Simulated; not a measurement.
# KCo2As2 (I4/mmm): notebook, part 2 of 2

The steps go on from the part before.

## Step 3: Band structure, LDA, collinear spin, ferromagnetic start

Contents of input.yaml:

```yaml
crystal:
  lattice:
    - [-1.8699690938, 1.8699690938, 6.8199068568]
    - [1.8699690938, -1.8699690938, 6.8199068568]
    - [1.8699690938, 1.8699690938, -6.8199068568]
  atoms:
    - { symbol: As, position: [0.65345014, 0.65345014, 0.0] }
    - { symbol: As, position: [0.34654986, 0.34654986, 0.0] }
    - { symbol: Co, position: [0.25, 0.75, 0.5], spin: 2.0 }
    - { symbol: Co, position: [0.75, 0.25, 0.5], spin: 2.0 }
    - { symbol: K, position: [0.0, 0.0, 0.0] }
hamiltonian:
  xc: lda
  pseudopotentials: { kind: paw }
magnetization:
  spin_polarized: true
kpoints:
  mp_grid: { grid: [10, 10, 10] }
  band_path:
    path:
      - [[0.0, 0.0, 0.0], [0.0, 0.0, 0.5], [-0.0375908352, 0.0375908352, 0.5], [-0.2687954176, 0.2687954176, 0.2687954176], [0.0, 0.0, 0.0], [0.5, 0.5, -0.5], [0.2687954176, 0.7312045824, -0.2687954176], [0.0, 0.5, 0.0], [0.25, 0.25, 0.25], [0.5, 0.5, -0.0375908352], [0.5, 0.5, -0.5]]
      - [[0.0, 0.0, 0.5], [0.25, 0.25, 0.25]]
    npoints: 14
scf:
  occupations: { method: fermi_dirac, width: 0.05 }
  n_extra_bands: 12
output:
  forces: true
  stress: true
  eigenvalues: true
  fatbands: true
  write_density: true
  write_potential: true
  elf: true
  volumetric_format: npy
```

Potentials or basis: built-in PAW.

Command:

```sh
> dft run input.yaml --threads 2 --pin off --max-ram 5632MiB --backend cpu --events-out ev --progress --plain --runs-dir out
```

Standard output:

```text
Warning: RAYON_NUM_THREADS=2 ignored (pool sized by the plan → 2); use --threads N
[... 94 lines left out ...]
  k-point 0 ↑: bands = ["-83.6718", "-83.6537", "-47.4925", "-47.4925", "-47.4034", "-47.4034", "-47.2709", "-47.2510", "-25.1257", "-25.1230", "-25.1110", "-25.1110", "-25.1103", "-25.1103", "-25.1084", "-25.1069", "-25.0912", "-25.0911", "-20.0757", "-3.8730", "-3.6734", "-3.6734", "-2.2405", "-0.5238", "5.2748", "6.2173", "6.8642", "6.8642", "7.4110", "8.0338", "8.0338", "9.2191", "9.2435", "9.7851", "10.2296", "10.2296", "10.3912", "12.4268", "13.2883", "13.2883", "13.6266", "13.7902", "15.2849", "15.4089", "15.9912", "17.1731", "17.1731", "18.3531", "18.4239"]
  k-point 1 ↑: bands = ["-83.6709", "-83.6546", "-47.4936", "-47.4832", "-47.4130", "-47.4026", "-47.2699", "-47.2519", "-25.1252", "-25.1227", "-25.1113", "-25.1109", "-25.1107", "-25.1103", "-25.1085", "-25.1071", "-25.0910", "-25.0910", "-20.0703", "-3.8491", "-3.7273", "-3.7024", "-2.0699", "-0.5134", "5.4527", "6.3044", "6.6361", "6.9204", "7.5236", "7.6283", "7.9707", "9.2064", "9.2741", "9.6827", "9.7765", "9.9203", "10.7030", "12.3851", "12.3905", "12.3996", "14.6786", "14.7129", "15.5579", "15.9608", "16.7370", "16.8822", "17.6316", "18.0150", "18.6243"]
  k-point 2 ↑: bands = ["-83.6686", "-83.6568", "-47.4965", "-47.4589", "-47.4382", "-47.4004", "-47.2673", "-47.2542", "-25.1239", "-25.1220", "-25.1120", "-25.1118", "-25.1109", "-25.1104", "-25.1086", "-25.1076", "-25.0905", "-25.0904", "-20.0563", "-3.8331", "-3.7922", "-3.7775", "-1.6276", "-0.4743", "5.7546", "6.3251", "6.5645", "6.7209", "7.0684", "7.7587", "7.8236", "9.0540", "9.2538", "9.3390", "9.4463", "9.4583", "10.8316", "11.4208", "11.7697", "12.1613", "15.3784", "15.6235", "15.9548", "16.2962", "16.5541", "16.7571", "17.6585", "18.5713", "18.7495"]
  k-point 101 ↓: bands = ["-83.6718", "-83.6537", "-47.4925", "-47.4925", "-47.4034", "-47.4034", "-47.2709", "-47.2510", "-25.1257", "-25.1230", "-25.1110", "-25.1110", "-25.1102", "-25.1102", "-25.1084", "-25.1069", "-25.0914", "-25.0908", "-20.0756", "-3.9396", "-3.6734", "-3.6734", "-1.9672", "-0.8051", "5.7304", "5.9740", "6.8458", "6.8458", "7.4111", "8.0519", "8.0519", "9.1934", "9.7854", "10.0268", "10.1599", "10.2700", "10.2700", "10.3912", "13.1973", "13.1973", "13.9753", "14.5615", "15.5329", "16.4234", "16.4271", "17.2017", "18.1210", "18.1210", "18.1875"]
```

rho_z.tsv:

```text
# z_ang	rho[e/angstrom^3]	rho_spin[e/angstrom^3]
# format = dft-planar-average/11
# lattice	-1.869969094	1.869969094	6.819906857
# lattice	1.869969094	-1.869969094	6.819906857
# lattice	1.869969094	1.869969094	-6.819906857
# sites	5
# site	33	0.000000000	0.000000000	8.912938181
# site	33	0.000000000	0.000000000	4.726875533
# site	27	1.869969094	0.000000000	3.409953428
# site	27	0.000000000	1.869969094	3.409953428
# site	19	0.000000000	0.000000000	0.000000000
0.000000	1.206294e0	-1.592270e-8
0.292588	1.140167e0	-1.605139e-8
0.585175	9.699825e-1	-1.620975e-8
0.877763	7.602410e-1	-1.607287e-8
1.170350	5.728371e-1	-1.518800e-8
1.462938	4.427592e-1	-1.288625e-8
1.755526	3.787706e-1	-9.138387e-9
2.048113	3.800678e-1	-4.263608e-9
2.340701	4.520812e-1	2.333230e-9
2.633289	6.074823e-1	1.220478e-8
2.925876	8.453527e-1	2.704980e-8
3.218464	1.113553e0	4.559314e-8
3.511051	1.299453e0	5.974879e-8
3.803639	1.299453e0	5.974879e-8
4.096227	1.113553e0	4.559314e-8
4.388814	8.453527e-1	2.704980e-8
4.681402	6.074823e-1	1.220478e-8
4.973990	4.520812e-1	2.333230e-9
5.266577	3.800678e-1	-4.263608e-9
5.559165	3.787706e-1	-9.138387e-9
5.851752	4.427592e-1	-1.288625e-8
6.144340	5.728371e-1	-1.518800e-8
6.436928	7.602410e-1	-1.607287e-8
6.729515	9.699825e-1	-1.620975e-8
7.022103	1.140167e0	-1.605139e-8
```

Run time: 44 s. Hardware: 2 threads of Intel Xeon 6975P-C (Granite Rapids), shared host; peak memory 0.9 GiB.

What came out:

```
Free energy            : -21171.4218 eV
Pressure               : -4.4 GPa
Largest force          : 0.320 eV/Å
Band gap on the k mesh : none (metal or under the smearing width)
Net moment             : 0.00 μB per cell
Absolute moment        : 0.00 μB per cell
```

Forces on the atoms (eV/Å):
```
As   0.000  0.000  0.320
As   0.000  0.000 -0.320
Co   0.000  0.000  0.000
Co   0.000  0.000  0.000
K    0.000  0.000  0.000
```

Levels at the corners of the path, in eV from the Fermi level:
Spin up:
| point | band 35 | band 36 | band 37 | band 38 | band 39 | band 40 |
| --- | --- | --- | --- | --- | --- | --- |
| Γ | -0.40 | -0.40 | -0.23 | 1.80 | 2.66 | 2.66 |
| X | -1.21 | -1.14 | -1.11 | -1.11 | 0.19 | 0.21 |
| Y | -1.28 | -1.11 | -1.06 | -1.01 | 0.22 | 0.23 |
| S | -1.52 | -1.33 | 0.45 | 1.10 | 1.59 | 2.14 |
| Γ | -0.40 | -0.40 | -0.23 | 1.80 | 2.66 | 2.66 |
| Z | -0.47 | -0.36 | -0.36 | -0.23 | 2.57 | 2.57 |
| S1 | -1.52 | -1.33 | 0.45 | 1.10 | 1.59 | 2.14 |
| N | -1.50 | -1.41 | 0.67 | 0.71 | 1.71 | 1.98 |
| P | -1.18 | -1.18 | -1.11 | -1.11 | 0.20 | 0.20 |
| Y1 | -1.28 | -1.11 | -1.06 | -1.01 | 0.22 | 0.23 |
| Z | -0.47 | -0.36 | -0.36 | -0.23 | 2.57 | 2.57 |
| X | -1.21 | -1.14 | -1.11 | -1.11 | 0.19 | 0.21 |
| P | -1.18 | -1.18 | -1.11 | -1.11 | 0.20 | 0.20 |
Spin down:
```csv
point,band 35,band 36,band 37,band 38,band 39,band 40
Γ,-0.40,-0.40,-0.23,1.80,2.66,2.66
X,-1.21,-1.14,-1.11,-1.11,0.19,0.21
Y,-1.28,-1.11,-1.06,-1.01,0.22,0.23
S,-1.52,-1.33,0.45,1.10,1.59,2.14
Γ,-0.40,-0.40,-0.23,1.80,2.66,2.66
Z,-0.47,-0.36,-0.36,-0.23,2.57,2.57
S1,-1.52,-1.33,0.45,1.10,1.59,2.14
N,-1.50,-1.41,0.67,0.71,1.71,1.98
P,-1.18,-1.18,-1.11,-1.11,0.20,0.20
Y1,-1.28,-1.11,-1.06,-1.01,0.22,0.23
Z,-0.47,-0.36,-0.36,-0.23,2.57,2.57
X,-1.21,-1.14,-1.11,-1.11,0.19,0.21
P,-1.18,-1.18,-1.11,-1.11,0.20,0.20
```

Caveat: the starting moments collapsed, and a magnetic state may lie lower; the PAW data sets come from PBE, with cores solved anew for the run's functional, which leaves a small shift of forces and pressure; the starting moments weren't kept.
